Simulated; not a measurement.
**Mg: a listed cell, distorted in several ways**

How do energy, forces, pressure and gap of Mg change under random distortions, further strains and shifts, distortions that keep the symmetry? Each case is one self-consistent run.

Method: DFT PBE, scalar-relativistic, plane waves, PAW.

1 further run of the same task is left out (it didn't finish).

**1. Starting point**

It takes space group Im-3m (No. 229, cubic). The conventional cell has a = 3.546 Å, b = 3.546 Å, c = 3.546 Å, α = 90.00°, β = 90.00°, γ = 90.00°. Mg (site symmetry m-3m) is surrounded by 8 Mg at 3.07 Å.

As a file:

```
CELL_PARAMETERS angstrom
-1.77276 1.77276 1.77276
1.77276 -1.77276 1.77276
1.77276 1.77276 -1.77276
ATOMIC_POSITIONS crystal
Mg 0.00000 0.00000 0.00000
```

The structure comes from the Materials Project (structure only).

**2. A change within a subgroup**

The change: strain xx, yy, zz, yz, xz, xy = +1.6, +1.6, +1.6, +4.0, +4.0, +4.0 %.

input.yaml reads:

```yaml
crystal:
  lattice:
    - [-1.6590593819, 1.8008805416, 1.8008805416]
    - [1.8008805416, -1.6590593819, 1.8008805416]
    - [1.8008805416, 1.8008805416, -1.6590593819]
  atoms:
    - { symbol: Mg, position: [0.0, 0.0, 0.0] }
basis:
  ecutwfc: 420
kpoints:
  mp_grid: { grid: [15, 15, 15] }
hamiltonian:
  xc: pbe
scf:
  occupations: { method: gaussian, width: 0.1 }
output:
  forces: true
  stress: true
  eigenvalues: true
```

The run is started by

```bash
dft run input.yaml --threads 1 --pin off --max-ram 1331MiB --backend cpu --events-out ev --progress --plain --runs-dir out
```

The log of the run:

```text
Warning: RAYON_NUM_THREADS=1 ignored (pool sized by the plan → 1); use --threads N
Engine: dft, aarch64-unknown-linux-gnu
Pseudopotentials: kind: paw
Pseudopotential: Mg, paw, valence charge 10, recommended cutoff 420 eV (normal), Mg.paw
Functional definition: PBE
  parameter kappa = 0.804
  parameter beta = 0.06672455060314922
  exchange = pbe_x(kappa = kappa, mu = beta*pi^2/3)
  correlation = pbe_c(beta = beta)
Crystal: 1 atoms, lattice volume = 23.256 Å³
Basis set: ecut = 420 eV, 429 PW (Γ), exchange–correlation on 48×48×48 points (8 copies of the dense FFT grid, shifted against one another)
Bands: 9, of which v1, the nominal top of the filled ones, is band 5 counted from 1 (4 counted from 0)
Symmetry: 12 space group operations
Space group: R-3m (ITA 166), of the structure as read, at distance tolerance 2.9e-5 Å
k-points: 344 of 3375
Non-local potential: Mg, projectors of the file, l = 0: 3, l = 1: 2, l = 2: 1
PAW form: soft (Blöchl's): semilocal exchange-correlation on the pseudo side does not see the compensation charge
PAW one-centre angular grid: Mg, 110 points (default); XC on 64 Gauss nodes
Initial density: superposition of atomic densities (neutral atoms: chi_scale 0, normalization atom), corrected by the library's trained network
Initial wavefunctions: pseudopotential atomic-orbital guess
Functional: x = pbe(κ = 0.804, μ = 0.2195149727645171), c = pbe(β = 0.06672455060314922)
SCF iter   1: F=—  HF=-1923.742301 eV  |F-HF|=—  |Δ(HF+E_count)|=         —  Δρ=3.63e-4  dr2=1.56e-5  ethr=1.77e-3  ⟨swp⟩=5.5  Hψ=21751  notcnv=0
preconditioner: auto → none  [metal: Δε(μ)=0.013 eV  Ē_g=9.927 eV  σ=0.100 eV  W_gap=0.07  n_scr=0 (ndim 8)  ℏωp=10.9 eV  f_vac=0.000  D(μ)=0.49/eV (n_scr^D=0)]
SCF iter   2: F=—  HF=-1923.742405 eV  |F-HF|=—  |Δ(HF+E_count)|=   1.04e-4  Δρ=2.02e-4  dr2=3.35e-6  ethr=1.56e-7  ⟨swp⟩=2.8  Hψ=7859  notcnv=0
SCF iter   3: F=—  HF=-1923.742410 eV  |F-HF|=—  |Δ(HF+E_count)|=   4.75e-6  Δρ=8.71e-5  dr2=7.24e-7  ethr=3.35e-8  ⟨swp⟩=2.2  Hψ=4664  notcnv=0
iter 4 did not close the SCF: its close was put off for the readings that it lacked (scf_convergence_deferred on its scf_iter line)
SCF iter   4: F=-1923.742412 eV  HF=-1923.742412 eV  |F-HF|=1.53e-8  |Δ(HF+E_count)|=   1.87e-6  Δρ=1.08e-5  dr2=8.40e-9  ethr=7.24e-9  ⟨swp⟩=2.9  Hψ=4472  notcnv=0
iter 5 did not close the SCF: its close was put off for the readings that it lacked (scf_convergence_deferred on its scf_iter line)
SCF iter   5: F=-1923.742412 eV  HF=-1923.742412 eV  |F-HF|=2.93e-10  |Δ(HF+E_count)|=   9.22e-9  Δρ=1.69e-6  dr2=2.26e-10  ethr=8.40e-11  ⟨swp⟩=2.0  Hψ=4724  notcnv=0
SCF iter   6: F=-1923.742412 eV  HF=-1923.742412 eV  |F-HF|=7.96e-12  |Δ(HF+E_count)|=  1.57e-10  Δρ=2.16e-7  dr2=5.17e-12  ethr=2.26e-12  ⟨swp⟩=1.1  Hψ=9464  notcnv=0
SCF 1 converged in 6 iterations: F = -1923.742412 eV  dr2 = 5.17e-12
SCF converged after 6 iterations
Free energy (F): -1923.742412 eV
Harris-Foulkes:  -1923.742412 eV  (|F-HF|=7.96e-12)
Internal energy: -1923.739970 eV  (E = F + TS)
E sigma→0 (E₀):  -1923.741191 eV
Entropy (-TS):   -0.002442 eV (-2.442 meV/atom)
Fermi energy:    5.598305 eV
--- Per-component energies (eV) ---
  E_band       = -358.859718
  E_kinetic    = 74.757187
  E_local      = -1627.373091  (includes V_loc(G=0)·N_el)
  E_nonlocal   = 95.754167
  E_hartree    = 581.481246
  E_xc         = -28.360574
  E_vxc        = -36.584245  (∫ρ·V_xc dr)
  E_paw        = -292.573010  (= ΣΔE_a)
  E_vpaw       = -28.376146  (= ΣTr[D̂ρ^β])
  E_aug_tail   = -0.000002  (compensation charges beyond the density's cutoff)
  E_ewald      = -727.425893
  E_smearing   = -0.002442  (= −TS)
  E_closure    = -0.000000  (closes the sum)
  Σ components = -1923.742412   (vs F -1923.742412, Δ=0.00e0)
--- Forces (eV/Å), atoms counted from 1 ---
  atom   1  Mg    -0.00000000     0.00000000     0.00000000
  max |Σ_I F_I| component: 8.22e-33 eV/Å
--- Stress (GPa, compression-positive) ---
        0.053042      -1.651313      -1.651313
       -1.651313       0.053042      -1.651313
       -1.651313      -1.651313       0.053042
  P = ⅓ Tr σ = 0.0530 GPa (0.530 kbar)
--- Band table (eV; the first three rows and the last of 344) ---
  k-point 0: bands = ["-70.5044", "-37.2460", "-37.2384", "-37.2384", "-1.3290", "17.4385", "17.4385", "19.0061", "19.1821"]
  k-point 1: bands = ["-70.5043", "-37.2466", "-37.2394", "-37.2384", "-1.2320", "16.0597", "17.0590", "18.1015", "19.8284"]
  k-point 2: bands = ["-70.5040", "-37.2488", "-37.2417", "-37.2384", "-0.9419", "13.9268", "16.3760", "17.3223", "19.1706"]
  k-point 343: bands = ["-70.4983", "-37.2695", "-37.2694", "-37.2594", "8.2729", "9.2396", "9.6622", "9.6926", "10.6993"]
```

Run time: 4.3 s. Hardware: 1 thread of an Arm CPU, shared host; peak memory 0.33 GiB.

**3. Variant: ecutrho_ratio 4, dispersion d3bj, dr2_threshold 1.0e-06**

Edit input.yaml of step 2 so:

```diff
@@ -9,2 +9,3 @@
   ecutwfc: 420
+  ecutrho_ratio: 4
 kpoints:
@@ -13,7 +14,9 @@
   xc: pbe
+  dispersion: d3bj
 scf:
   occupations: { method: gaussian, width: 0.1 }
+  convergence: { dr2_threshold: 1.0e-06 }
 output:
   forces: true
+  eigenvalues: true
   stress: true
-  eigenvalues: true
```

The run is started by

```bash
dft run input.yaml --threads 1 --pin off --max-ram 1331MiB --backend cpu --events-out ev --progress --plain --runs-dir out
```

The log of the run:

```text
Warning: scf.convergence.dr2_threshold = 1e-6 eV is looser than this run's default, which is 1e-7 eV or tighter. The error in the forces grows as the threshold's square root, so leave the key out unless less accurate forces are enough
Warning: output.stress: scf.convergence.dr2_threshold = 1e-6 eV is looser than the 1e-10 eV advised for a printed stress (1e-10 eV for each atom of the cell: 1). What an SCF threshold leaves in a stress goes as its square root, and in the free energy as the threshold itself, and one threshold admits the most on a small cell: of the crystals measured, under no hybrid functional and no lock of the moments, on runs that ended without the residual-converged pass, on stresses that held no estimate of that error, the worst erred by over 100 MPa in a component at 1e-7 eV an atom and by under 5 at 1e-10. Set scf.convergence.dr2_threshold to 1e-10 eV or tighter. The threshold is an SCF's pass mark: one that does not reach it within its budget of iterations ends unconverged, or closes short of it on a stop that the run arms, and scf.convergence.dr2_threshold's page says what that costs each kind of run
Warning: RAYON_NUM_THREADS=1 ignored (pool sized by the plan → 1); use --threads N
[... 8 set-up lines as earlier in the session ...]
Crystal: 1 atoms, lattice volume = 23.256 Å³
Basis set: ecut = 420 eV, 429 PW (Γ), exchange–correlation on 48×48×48 points (8 copies of the dense FFT grid, shifted against one another)
Bands: 9, of which v1, the nominal top of the filled ones, is band 5 counted from 1 (4 counted from 0)
[... 2 set-up lines as earlier in the session ...]
k-points: 344 of 3375
[... 6 set-up lines as earlier in the session ...]
SCF iter   1: F=—  HF=-1924.022747 eV  |F-HF|=—  |Δ(HF+E_count)|=         —  Δρ=3.63e-4  dr2=1.56e-5  ethr=1.77e-3  ⟨swp⟩=5.5  Hψ=21751  notcnv=0
preconditioner: auto → none  [metal: Δε(μ)=0.013 eV  Ē_g=9.927 eV  σ=0.100 eV  W_gap=0.07  n_scr=0 (ndim 8)  ℏωp=10.9 eV  f_vac=0.000  D(μ)=0.49/eV (n_scr^D=0)]
SCF iter   2: F=—  HF=-1924.022851 eV  |F-HF|=—  |Δ(HF+E_count)|=   1.04e-4  Δρ=2.02e-4  dr2=3.35e-6  ethr=1.56e-7  ⟨swp⟩=2.8  Hψ=7859  notcnv=0
iter 3 did not close the SCF: its close was put off for the readings that it lacked (scf_convergence_deferred on its scf_iter line)
SCF iter   3: F=-1924.022858 eV  HF=-1924.022856 eV  |F-HF|=1.76e-6  |Δ(HF+E_count)|=   4.75e-6  Δρ=8.71e-5  dr2=7.24e-7  ethr=3.35e-8  ⟨swp⟩=2.2  Hψ=4664  notcnv=0
iter 4 did not close the SCF: its close was put off for the readings that it lacked (scf_convergence_deferred on its scf_iter line)
SCF iter   4: F=-1924.022858 eV  HF=-1924.022858 eV  |F-HF|=1.53e-8  |Δ(HF+E_count)|=   1.87e-6  Δρ=1.08e-5  dr2=8.40e-9  ethr=7.24e-9  ⟨swp⟩=2.9  Hψ=4472  notcnv=0
iter 5 did not close the SCF: its close was put off for the readings that it lacked (scf_convergence_deferred on its scf_iter line)
SCF iter   5: F=-1924.022858 eV  HF=-1924.022858 eV  |F-HF|=2.93e-10  |Δ(HF+E_count)|=   9.22e-9  Δρ=1.69e-6  dr2=2.26e-10  ethr=8.40e-11  ⟨swp⟩=2.0  Hψ=4724  notcnv=0
SCF iter   6: F=-1924.022858 eV  HF=-1924.022858 eV  |F-HF|=7.96e-12  |Δ(HF+E_count)|=  1.57e-10  Δρ=2.16e-7  dr2=5.17e-12  ethr=2.26e-12  ⟨swp⟩=1.1  Hψ=9455  notcnv=0
SCF 1 converged in 6 iterations: F = -1924.022858 eV  dr2 = 5.17e-12
SCF converged after 6 iterations
Free energy (F): -1924.022858 eV
Harris-Foulkes:  -1924.022858 eV  (|F-HF|=7.96e-12)
Internal energy: -1924.020416 eV  (E = F + TS)
E sigma→0 (E₀):  -1924.021637 eV
Entropy (-TS):   -0.002442 eV (-2.442 meV/atom)
Fermi energy:    5.598305 eV
--- Per-component energies (eV) ---
  E_band       = -358.859718
  E_kinetic    = 74.757187
  E_local      = -1627.373091  (includes V_loc(G=0)·N_el)
  E_nonlocal   = 95.754167
  E_hartree    = 581.481246
  E_xc         = -28.360574
  E_vxc        = -36.584245  (∫ρ·V_xc dr)
  E_paw        = -292.573010  (= ΣΔE_a)
  E_vpaw       = -28.376146  (= ΣTr[D̂ρ^β])
  E_aug_tail   = -0.000002  (compensation charges beyond the density's cutoff)
  E_ewald      = -727.425893
  E_disp       = -0.280446  (pairwise vdW)
  E_smearing   = -0.002442  (= −TS)
  E_closure    = 0.000000  (closes the sum)
  Σ components = -1924.022858   (vs F -1924.022858, Δ=0.00e0)
--- Forces (eV/Å), atoms counted from 1 ---
  atom   1  Mg     0.00000000     0.00000000     0.00000000
  max |Σ_I F_I| component: 1.23e-32 eV/Å
--- Stress (GPa, compression-positive) ---
       -1.850965      -1.633763      -1.633763
       -1.633763      -1.850965      -1.633763
       -1.633763      -1.633763      -1.850965
  P = ⅓ Tr σ = -1.8510 GPa (-18.510 kbar)
--- Band table (eV; the first three rows and the last of 344) ---
  k-point 0: bands = ["-70.5044", "-37.2460", "-37.2384", "-37.2384", "-1.3290", "17.4385", "17.4385", "19.0061", "19.1821"]
  k-point 1: bands = ["-70.5043", "-37.2466", "-37.2394", "-37.2384", "-1.2320", "16.0597", "17.0590", "18.1015", "19.8284"]
  k-point 2: bands = ["-70.5040", "-37.2488", "-37.2417", "-37.2384", "-0.9419", "13.9268", "16.3760", "17.3223", "19.1706"]
  k-point 343: bands = ["-70.4983", "-37.2695", "-37.2694", "-37.2594", "8.2729", "9.2396", "9.6622", "9.6926", "10.6993"]
```

It took 4.5 s on 1 thread of an Arm CPU, shared host; peak memory 0.33 GiB.

```
    run     ending                                     energy change  pressure (GPa)  gap (eV)  force (eV/Å)  cycles   time
 step 2  converged                                                 0             0.1      0.00          0.00       6  4.3 s
variant  converged  -280.4 meV/atom (offset of the dispersion model)            -1.9      0.00          0.00       6  4.5 s
```

Changing the dispersion term and convergence setting moves the energy by -280.4 meV/atom, and the pressure goes from 0.1 to -1.9 GPa. The dispersion term adds attraction between atoms and pulls the pressure down.

**4. A distortion that keeps the symmetry**

Against the listed cell: strain xx, yy, zz, yz, xz, xy = +4.9, +4.9, +4.9, +0.0, +0.0, +0.0 %.

input.yaml reads:

```yaml
crystal:
  lattice:
    - [-1.8593994977, 1.8593994977, 1.8593994977]
    - [1.8593994977, -1.8593994977, 1.8593994977]
    - [1.8593994977, 1.8593994977, -1.8593994977]
  atoms:
    - { symbol: Mg, position: [0.0, 0.0, 0.0] }
basis:
  ecutwfc: 420
kpoints:
  mp_grid: { grid: [16, 16, 16] }
hamiltonian:
  xc: pbe
scf:
  occupations: { method: gaussian, width: 0.1 }
output:
  forces: true
  stress: true
  eigenvalues: true
  populations: true
  write_density: true
  write_potential: true
  elf: true
  volumetric_format: npy
```

The run is started by

```bash
dft run input.yaml --threads 1 --pin off --max-ram 1331MiB --backend cpu --events-out ev --progress --plain --runs-dir out
```

The log of the run:

```text
Warning: RAYON_NUM_THREADS=1 ignored (pool sized by the plan → 1); use --threads N
[... 8 set-up lines as earlier in the session ...]
Crystal: 1 atoms, lattice volume = 25.715 Å³
Basis set: ecut = 420 eV, 531 PW (Γ), exchange–correlation on 48×48×48 points (8 copies of the dense FFT grid, shifted against one another)
Bands: 9, of which v1, the nominal top of the filled ones, is band 5 counted from 1 (4 counted from 0)
Symmetry: 48 space group operations
Space group: Im-3m (ITA 229), of the structure as read, at distance tolerance 3.0e-5 Å
k-points: 145 of 4096
[... 6 set-up lines as earlier in the session ...]
SCF iter   1: F=—  HF=-1923.744757 eV  |F-HF|=—  |Δ(HF+E_count)|=         —  Δρ=6.29e-4  dr2=1.09e-4  ethr=1.77e-3  ⟨swp⟩=5.6  Hψ=9143  notcnv=0
preconditioner: auto → none  [metal: Δε(μ)=0.050 eV  Ē_g=9.321 eV  σ=0.100 eV  W_gap=0.26  n_scr=0 (ndim 8)  ℏωp=10.4 eV  f_vac=0.000  D(μ)=0.48/eV (n_scr^D=0)]
SCF iter   2: F=—  HF=-1923.744834 eV  |F-HF|=—  |Δ(HF+E_count)|=   7.72e-5  Δρ=3.04e-4  dr2=1.72e-5  ethr=1.09e-6  ⟨swp⟩=2.4  Hψ=3221  notcnv=0
SCF iter   3: F=—  HF=-1923.744832 eV  |F-HF|=—  |Δ(HF+E_count)|=   2.41e-6  Δρ=9.36e-5  dr2=2.08e-6  ethr=1.72e-7  ⟨swp⟩=2.0  Hψ=2013  notcnv=0
iter 4 did not close the SCF: its close was put off for the readings that it lacked (scf_convergence_deferred on its scf_iter line)
SCF iter   4: F=-1923.744833 eV  HF=-1923.744833 eV  |F-HF|=3.14e-8  |Δ(HF+E_count)|=   6.34e-7  Δρ=1.43e-5  dr2=1.63e-8  ethr=2.08e-8  ⟨swp⟩=1.9  Hψ=1434  notcnv=0
iter 5 did not close the SCF: its close was put off for the readings that it lacked (scf_convergence_deferred on its scf_iter line)
SCF iter   5: F=-1923.744833 eV  HF=-1923.744833 eV  |F-HF|=7.09e-11  |Δ(HF+E_count)|=   1.71e-8  Δρ=9.02e-7  dr2=8.39e-11  ethr=1.63e-10  ⟨swp⟩=2.0  Hψ=2014  notcnv=0
SCF iter   6: F=-1923.744833 eV  HF=-1923.744833 eV  |F-HF|=4.41e-11  |Δ(HF+E_count)|=  6.82e-12  Δρ=4.82e-7  dr2=1.75e-11  ethr=1.00e-12  ⟨swp⟩=4.0  Hψ=5604  notcnv=0
SCF 1 converged in 6 iterations: F = -1923.744833 eV  dr2 = 1.75e-11
SCF converged after 6 iterations
Free energy (F): -1923.744833 eV
Harris-Foulkes:  -1923.744833 eV  (|F-HF|=4.41e-11)
Internal energy: -1923.742440 eV  (E = F + TS)
E sigma→0 (E₀):  -1923.743636 eV
Entropy (-TS):   -0.002393 eV (-2.393 meV/atom)
Fermi energy:    4.797026 eV
--- Per-component energies (eV) ---
  E_band       = -367.474052
  E_kinetic    = 74.108302
  E_local      = -1664.150518  (includes V_loc(G=0)·N_el)
  E_nonlocal   = 95.769443
  E_hartree    = 595.907713
  E_xc         = -27.952352
  E_vxc        = -36.039063  (∫ρ·V_xc dr)
  E_paw        = -292.847127  (= ΣΔE_a)
  E_vpaw       = -28.977809  (= ΣTr[D̂ρ^β])
  E_aug_tail   = -0.000004  (compensation charges beyond the density's cutoff)
  E_ewald      = -704.577897
  E_smearing   = -0.002393  (= −TS)
  E_closure    = -0.000000  (closes the sum)
  Σ components = -1923.744833   (vs F -1923.744833, Δ=0.00e0)
--- Forces (eV/Å), atoms counted from 1 ---
  atom   1  Mg     0.00000000     0.00000000    -0.00000000
  max |Σ_I F_I| component: 2.47e-32 eV/Å
--- Stress (GPa, compression-positive) ---
       -3.132114      -0.000000      -0.000000
        0.000000      -3.132114      -0.000000
       -0.000000      -0.000000      -3.132114
  P = ⅓ Tr σ = -3.1321 GPa (-31.321 kbar)
--- Band table (eV; the first three rows and the last of 145) ---
  k-point 0: bands = ["-71.4266", "-38.1702", "-38.1702", "-38.1702", "-1.6902", "17.0311", "17.0311", "17.0311", "18.4511"]
  k-point 1: bands = ["-71.4265", "-38.1710", "-38.1705", "-38.1702", "-1.6048", "15.9256", "16.4862", "16.6026", "17.8039"]
  k-point 2: bands = ["-71.4263", "-38.1732", "-38.1713", "-38.1701", "-1.3488", "13.9604", "15.6769", "15.7876", "16.9093"]
  k-point 144: bands = ["-71.4233", "-38.1860", "-38.1860", "-38.1860", "8.3168", "8.3168", "8.3168", "8.7395", "8.7395"]
--- Löwdin populations: 1 site ---
  site symbol       q [e]
     0     Mg      9.4863
  spilling = 0.051366 (of n_electrons = 10.000000)
```

Run time: 2.8 s. Hardware: 1 thread of an Arm CPU, shared host; peak memory 0.28 GiB.

Site by site:

```
atom  Löwdin electrons
 Mg1              9.49
```

The Löwdin counts miss 0.51 of the 10 electrons, which the atomic orbitals do not span, so they are no charges.

The maps below are laid out on this run's own conventional cell (a, b, c = 3.719, 3.719, 3.719 Å).

Density in a lattice plane of the grid's cell (edges 3.72 and 3.72 Å, at 0.000 of the third edge), which holds Mg.

Ten even steps from '0' (0.07 e/Å³) to '9' (31.42 e/Å³):
```
763100000000000000000136
321000000000000000000012
000000000000000000000000
000000000000000000000000
000000000000000000000000
000000000000000000000000
000000000000000000000000
000000000000000000000000
000000000000000000000000
000000000000000000000000
000000000000000000000000
000000000000000000000000
000000000000000000000000
000000000000000000000000
000000000000000000000000
000000000000000000000000
000000000000000000000000
321000000000000000000012
763100000000000000000136
984200000000000000000248
```
Columns run along the first of these edges and rows up along the second, over one cell in 24 and 20 even steps from the bottom left corner. Atoms in the plane (fractional): Mg at (0.00, 0.00).

ELF in the same plane.

Ten even steps from '0' (0.04) to '9' (0.52):
```
457751015799999751015775
778630026899999862003687
775310147999999974100357
221001378999999987310012
000014799999999999741000
112468999999999999986421
667899999999999999999876
999999999999999999999999
999999999999999999999999
999999999999999999999999
999999999999999999999999
999999999999999999999999
667899999999999999999876
112468999999999999986421
000014799999999999741000
221001378999999987310012
775300147999999974101357
778630026899999862003687
457751015799999751015775
236762014799999741026763
```
Columns run along the first of these edges and rows up along the second, over one cell in 24 and 20 even steps from the bottom left corner. Atoms in the plane (fractional): Mg at (0.00, 0.00).

Both are smooth fields of the valence electrons: close to the nuclei they are not physical.

The highest ELF values outside the cores: 0.56 on the Mg–Mg line, 1.6 Å from Mg.

[end of part 1 of 2]
